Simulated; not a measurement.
# C₂H₈F₂N₂Si: a spread of methods and bases, part 2 of 2

Gaussian basis; the settings change from run to run.

**7. B97/cc-pVTZ**

Options: atoms shaken by 0.08 Å, finite nuclei.

in.yaml reads:

```yaml
crystal:
  periodic: [false, false, false]
  atoms:
    - {symbol: C, position_ang: [-2.045363, 1.538955, 0.852249]}
    - {symbol: N, position_ang: [-0.806481, 1.181778, 0.579416]}
    - {symbol: Si, position_ang: [-0.357358, -0.299183, -0.375818]}
    - {symbol: F, position_ang: [0.014864, -0.160195, -1.919971]}
    - {symbol: F, position_ang: [-1.468939, -1.412091, -0.194616]}
    - {symbol: N, position_ang: [1.144621, -0.778244, 0.271107]}
    - {symbol: C, position_ang: [2.363507, -1.372604, -0.625033]}
    - {symbol: H, position_ang: [-2.285352, 1.635248, 1.614393]}
    - {symbol: H, position_ang: [-2.649796, 0.724565, 0.515726]}
    - {symbol: H, position_ang: [-2.567895, 2.356962, 0.072319]}
    - {symbol: H, position_ang: [-0.023557, 1.896280, 0.549827]}
    - {symbol: H, position_ang: [1.361004, -0.555527, 0.969303]}
    - {symbol: H, position_ang: [3.271873, -1.016585, -0.475204]}
    - {symbol: H, position_ang: [2.034178, -1.337933, -1.775169]}
    - {symbol: H, position_ang: [2.267848, -2.508754, -0.369947]}
basis:
  gaussian: {orbitals: cc-pVTZ, nuclear_model: gaussian}
hamiltonian: {xc: {name: B97}}
output: {forces: true}
```

Run with:

```bash
$ dft run in.yaml --threads 4 --pin off --events-out ev --progress --plain --max-ram 11315MiB
```

Output (excerpt; [...] marks lines left out):

```text
Functional definition: B97
  name "B97"
  cite "Becke, J. Chem. Phys. 107, 8554 (1997) doi:10.1063/1.475007"
[...]
      + integral(e_c_pw_opposite_spin*poly(b97_u_opposite, cos0, cos1, cos2))
1734 factors; their error is unknown
[...]
mean field -18493.65654614 eV, -679.6293426201 hartree, gradient 4.2e-5 eV, S^2 0.000000; 0 other end points of the search recorded, 0 dependent functions left out
[...]
reference -18493.65657565 eV, -679.6293437046 hartree; 33, 33 occupied and 293, 293 virtual orbitals, 1734 factors
Total energy: -18493.65657565 eV, -679.6293437046 hartree
Atom 0 at    -2.045363     1.538955     0.852249 Å, force    -0.097318    -0.460348   -23.213497 eV/Å
Atom 1 at    -0.806481     1.181778     0.579416 Å, force     7.428860    -2.298682    -2.685154 eV/Å
Atom 2 at    -0.357358    -0.299183    -0.375818 Å, force     1.839679     1.872916     2.175872 eV/Å
[...]
Atom 5 at     1.144621    -0.778244     0.271107 Å, force    -4.951974    -7.639777   -25.212085 eV/Å
Atom 6 at     2.363507    -1.372604    -0.625033 Å, force    -8.193099    -3.877707    -1.317561 eV/Å
Atom 7 at    -2.285352     1.635248     1.614393 Å, force    -6.326515     3.864022    22.182016 eV/Å
Atom 8 at    -2.649796     0.724565     0.515726 Å, force    -0.938512    -0.927738    -0.096571 eV/Å
Atom 9 at    -2.567895     2.356962     0.072319 Å, force     1.268398    -1.071937     2.065677 eV/Å
Atom 10 at    -0.023557     1.896280     0.549827 Å, force    -1.511303    -1.124576     0.259195 eV/Å
Atom 11 at     1.361004    -0.555527     0.969303 Å, force     7.479042     7.271882    23.607048 eV/Å
Atom 12 at     3.271873    -1.016585    -0.475204 Å, force     3.894879     2.034059     1.024870 eV/Å
Atom 13 at     2.034178    -1.337933    -1.775169 Å, force     0.865750     0.316315     2.635110 eV/Å
Atom 14 at     2.267848    -2.508754    -0.369947 Å, force     0.849657     1.862126    -0.492955 eV/Å
Dipole moment:     0.306235     0.214783     0.193420 e Å
```

Wall time 7.5 s (4 threads of Intel Xeon 6975P-C, shared host); peak memory 1.3 GiB.

Largest force 26.806 eV/Å, dipole 2.02 D.

**8. B97M-V/cc-pVDZ**

Set apart from the defaults: atoms shaken by 0.08 Å, relativity set to scalar.

in.yaml reads:

```yaml
crystal:
  periodic: [false, false, false]
  atoms:
    - {symbol: C, position_ang: [-2.070542, 1.406938, 0.839433]}
    - {symbol: N, position_ang: [-0.708798, 0.897166, 0.531528]}
    - {symbol: Si, position_ang: [-0.076151, -0.138600, -0.297626]}
    - {symbol: F, position_ang: [-0.307116, 0.010307, -1.982262]}
    - {symbol: F, position_ang: [-1.488152, -1.436090, -0.272528]}
    - {symbol: N, position_ang: [1.161053, -0.747736, 0.124559]}
    - {symbol: C, position_ang: [2.460967, -1.364341, -0.706183]}
    - {symbol: H, position_ang: [-2.305643, 1.769740, 1.634637]}
    - {symbol: H, position_ang: [-2.766117, 0.553711, 0.709951]}
    - {symbol: H, position_ang: [-2.712326, 2.230797, 0.172881]}
    - {symbol: H, position_ang: [-0.367326, 1.907104, 0.609363]}
    - {symbol: H, position_ang: [1.506299, -0.626644, 1.204962]}
    - {symbol: H, position_ang: [3.337002, -0.883090, -0.491733]}
    - {symbol: H, position_ang: [2.118323, -1.352056, -1.756955]}
    - {symbol: H, position_ang: [2.315930, -2.511781, -0.342460]}
basis:
  gaussian: {orbitals: cc-pVDZ}
hamiltonian: {xc: {name: B97M-V}, pseudopotentials: {relativity: scalar}}
output: {forces: true}
```

Launched as before.

Output (excerpt; [...] marks lines left out):

```text
Functional definition: B97M-V
  name "B97M-V"
  cite "Mardirossian & Head-Gordon, J. Chem. Phys. 142, 074111 (2015) doi:10.1063/1.4907719"
  cite "Becke, J. Chem. Phys. 107, 8554 (1997) doi:10.1063/1.475007"
  cite "Vydrov & Van Voorhis, J. Chem. Phys. 133, 244103 (2010) doi:10.1063/1.3521275"
  # Of w^i u^j: cxij and so on, Table III.
[...]
  gx(w, u) = cx00 + cx01*u + cx02*u^2 + (cx10 + cx11*u)*w
  gss(w, u) = css00 + css02*u^2 + css10*w + (css32*w^3 + css42*w^4)*u^2
  gos(w, u) = cos00 + cos01*u + cos03*u^3 + cos10*w + cos32*w^3*u^2
[...]
      + integral(e_c_pw_mod_opposite_spin*gos(b97_w_opposite, b97_u_opposite)) + vv10(b, c)
1730 factors; their error is unknown
[...]
mean field -18510.57382739 eV, -680.2510412392 hartree, gradient 6.8e-5 eV, S^2 0.000000; 0 other end points of the search recorded, 0 dependent functions left out
[...]
Atom 5 at     1.161053    -0.747736     0.124559 Å, force    17.279522    -5.636622     6.324264 eV/Å
Atom 6 at     2.460967    -1.364341    -0.706183 Å, force    -7.090095    -3.859220     1.183412 eV/Å
Atom 7 at    -2.305643     1.769740     1.634637 Å, force    -1.177173     4.175757    10.932834 eV/Å
Atom 8 at    -2.766117     0.553711     0.709951 Å, force     0.335418     0.102046     0.101792 eV/Å
Atom 9 at    -2.712326     2.230797     0.172881 Å, force     2.570149    -1.739377     0.331615 eV/Å
Atom 10 at    -0.367326     1.907104     0.609363 Å, force     1.398031    -2.306141    -0.351602 eV/Å
Atom 11 at     1.506299    -0.626644     1.204962 Å, force    -1.443087    -0.432158    -3.775760 eV/Å
Atom 12 at     3.337002    -0.883090    -0.491733 Å, force     2.344613     1.328526     0.750006 eV/Å
Atom 13 at     2.118323    -1.352056    -1.756955 Å, force     0.470651     0.266407     0.404670 eV/Å
Atom 14 at     2.315930    -2.511781    -0.342460 Å, force     1.274633     2.743056    -0.991120 eV/Å
Dipole moment:     1.006133     0.598801     0.628279 e Å
```

Wall time 3.6 s (4 threads of Intel Xeon 6975P-C, shared host); peak memory 0.31 GiB.

Largest force 19.244 eV/Å, dipole 6.38 D.

**9. PBE0/def2-TZVPP**

Options: finite nuclei.

in.yaml reads:

```yaml
crystal:
  periodic: [false, false, false]
  atoms:
    - {symbol: C, position_ang: [-2.184625, 1.464719, 0.755510]}
    - {symbol: N, position_ang: [-0.807659, 1.095318, 0.493638]}
    - {symbol: Si, position_ang: [-0.272157, -0.250703, -0.364642]}
    - {symbol: F, position_ang: [-0.171948, -0.094986, -1.948150]}
    - {symbol: F, position_ang: [-1.409854, -1.353452, -0.187536]}
    - {symbol: N, position_ang: [1.274888, -0.673331, 0.148372]}
    - {symbol: C, position_ang: [2.279372, -1.381990, -0.619662]}
    - {symbol: H, position_ang: [-2.306879, 1.821837, 1.782184]}
    - {symbol: H, position_ang: [-2.824563, 0.590323, 0.635184]}
    - {symbol: H, position_ang: [-2.549669, 2.242741, 0.076052]}
    - {symbol: H, position_ang: [-0.148083, 1.843334, 0.634228]}
    - {symbol: H, position_ang: [1.450413, -0.659536, 1.140003]}
    - {symbol: H, position_ang: [3.270517, -0.944803, -0.467860]}
    - {symbol: H, position_ang: [2.046735, -1.303677, -1.681879]}
    - {symbol: H, position_ang: [2.331615, -2.446497, -0.366039]}
basis:
  gaussian: {orbitals: def2-TZVPP, nuclear_model: gaussian}
hamiltonian: {xc: {name: PBE0}}
```

Launched as before.

Output:

```text
Functional definition: PBE0
  name "PBE0"
  cite "Adamo & Barone, J. Chem. Phys. 110, 6158 (1999) doi:10.1063/1.478522"
  cite "Perdew, Burke & Ernzerhof, Phys. Rev. Lett. 77, 3865 (1996) doi:10.1103/PhysRevLett.77.3865"
  parent pbe
  parameter a = 0.25
  parameter kappa = 0.804
  parameter beta = 0.06672455060314922
  exchange = (1 - a)*pbe_x(kappa = kappa, mu = beta*pi^2/3) + a*exact_x
  correlation = pbe_c(beta = beta)
1745 factors; their error is unknown
mean field evaluation 1: about -18477.8418 eV, gradient 8.6e1 eV
mean field evaluation 2: about -18469.1922 eV, gradient 1.1e2 eV
mean field evaluation 4: about -18491.5322 eV, gradient 4.5e0 eV
mean field evaluation 8: about -18491.5678 eV, gradient 5.2e-2 eV
mean field evaluation 16: about -18491.6018 eV, gradient 5.8e-5 eV
mean field -18491.60183337 eV, -679.5538333185 hartree, gradient 5.8e-5 eV, S^2 0.000000; 0 other end points of the search recorded, 0 dependent functions left out
reference -18491.60187041 eV, -679.5538346795 hartree; 33, 33 occupied and 307, 307 virtual orbitals, 1745 factors
Total energy: -18491.60187041 eV, -679.5538346795 hartree
```

Run time: 2.6 s. Hardware: 4 threads of Intel Xeon 6975P-C, shared host; peak memory 0.87 GiB.

**10. B97M-V/aug-cc-pVTZ**

Options: the search for lower states set to off.

in.yaml: that of step 9 with these lines changed.

```diff
@@ -19,3 +19,4 @@
 basis:
-  gaussian: {orbitals: def2-TZVPP, nuclear_model: gaussian}
-hamiltonian: {xc: {name: PBE0}}
+  gaussian: {orbitals: aug-cc-pVTZ}
+hamiltonian: {xc: {name: B97M-V}}
+scf: {lower_state_search: off}
```

Same command.

Output (excerpt; [...] marks lines left out):

```text
Functional definition: B97M-V
  name "B97M-V"
  cite "Mardirossian & Head-Gordon, J. Chem. Phys. 142, 074111 (2015) doi:10.1063/1.4907719"
  cite "Becke, J. Chem. Phys. 107, 8554 (1997) doi:10.1063/1.475007"
  cite "Vydrov & Van Voorhis, J. Chem. Phys. 133, 244103 (2010) doi:10.1063/1.3521275"
  # Of w^i u^j: cxij and so on, Table III.
[...]
  gx(w, u) = cx00 + cx01*u + cx02*u^2 + (cx10 + cx11*u)*w
  gss(w, u) = css00 + css02*u^2 + css10*w + (css32*w^3 + css42*w^4)*u^2
  gos(w, u) = cos00 + cos01*u + cos03*u^3 + cos10*w + cos32*w^3*u^2
[...]
      + integral(e_c_pw_mod_opposite_spin*gos(b97_w_opposite, b97_u_opposite)) + vv10(b, c)
[...]
2062 factors; their error is unknown
[...]
mean field -18501.40346643 eV, -679.9140366897 hartree, gradient 1.4e-6 eV, S^2 0.000000; 0 other end points of the search recorded, 0 dependent functions left out
reference -18501.40357586 eV, -679.9140407111 hartree; 33, 33 occupied and 477, 477 virtual orbitals, 2062 factors
Total energy: -18501.40357586 eV, -679.9140407111 hartree
Checks for a lower state left out: stability, starts, cluster_reference, orbital_swaps, neighbouring_geometries, increment
```

Wall time 8 s (4 threads of Intel Xeon 6975P-C, shared host); peak memory 1.4 GiB.

**11. The runs in one table**

```
             level  charge  multiplicity  geometry  functions  energy (eV)   time
 LC-wPBE/6-31++G**       0             1   relaxed        185   -18492.796  1.6 s
    HF/def2-mTZVPP       1             2   relaxed        201   -18426.374  4.8 s
    r2SCAN/pcseg-2       1             2   relaxed        326   -18488.775   16 s
  B2GP-PLYP/STO-3G       1             2   relaxed         47   -18232.607  2.3 s
  wB97X-V/def2-SVP       0             1   relaxed        142   -18485.621  2.8 s
       B97/cc-pVTZ       0             1    shaken        326   -18493.657  7.5 s
    B97M-V/cc-pVDZ       0             1    shaken        142   -18510.574  3.6 s
   PBE0/def2-TZVPP       0             1   relaxed        340   -18491.602  2.6 s
B97M-V/aug-cc-pVTZ       0             1   relaxed        510   -18501.404    8 s
```

**12. Outcome**

This closing draws on all 2 parts.

| quantity | value |
| --- | --- |
| runs | 9 |
| quickest | LC-wPBE/6-31++G**, 1.6 s |
| slowest | r2SCAN/pcseg-2, 16 s |
| spread of total energies, same state and geometry | 15.8 eV |

In words: r2SCAN/pcseg-2 took 10 times as long as LC-wPBE/6-31++G**. The jobs differ in tasks and options as well as level. Total energies at one charge and spin differ by 16 eV between levels, so only differences within one level mean anything. At the PBE0-D4/def2-TZVP geometry and in the same state, runs without warnings or point charges leave forces up to 1.15 eV/Å (wB97X-V/def2-SVP), against 26.8 eV/Å where the atoms were moved.
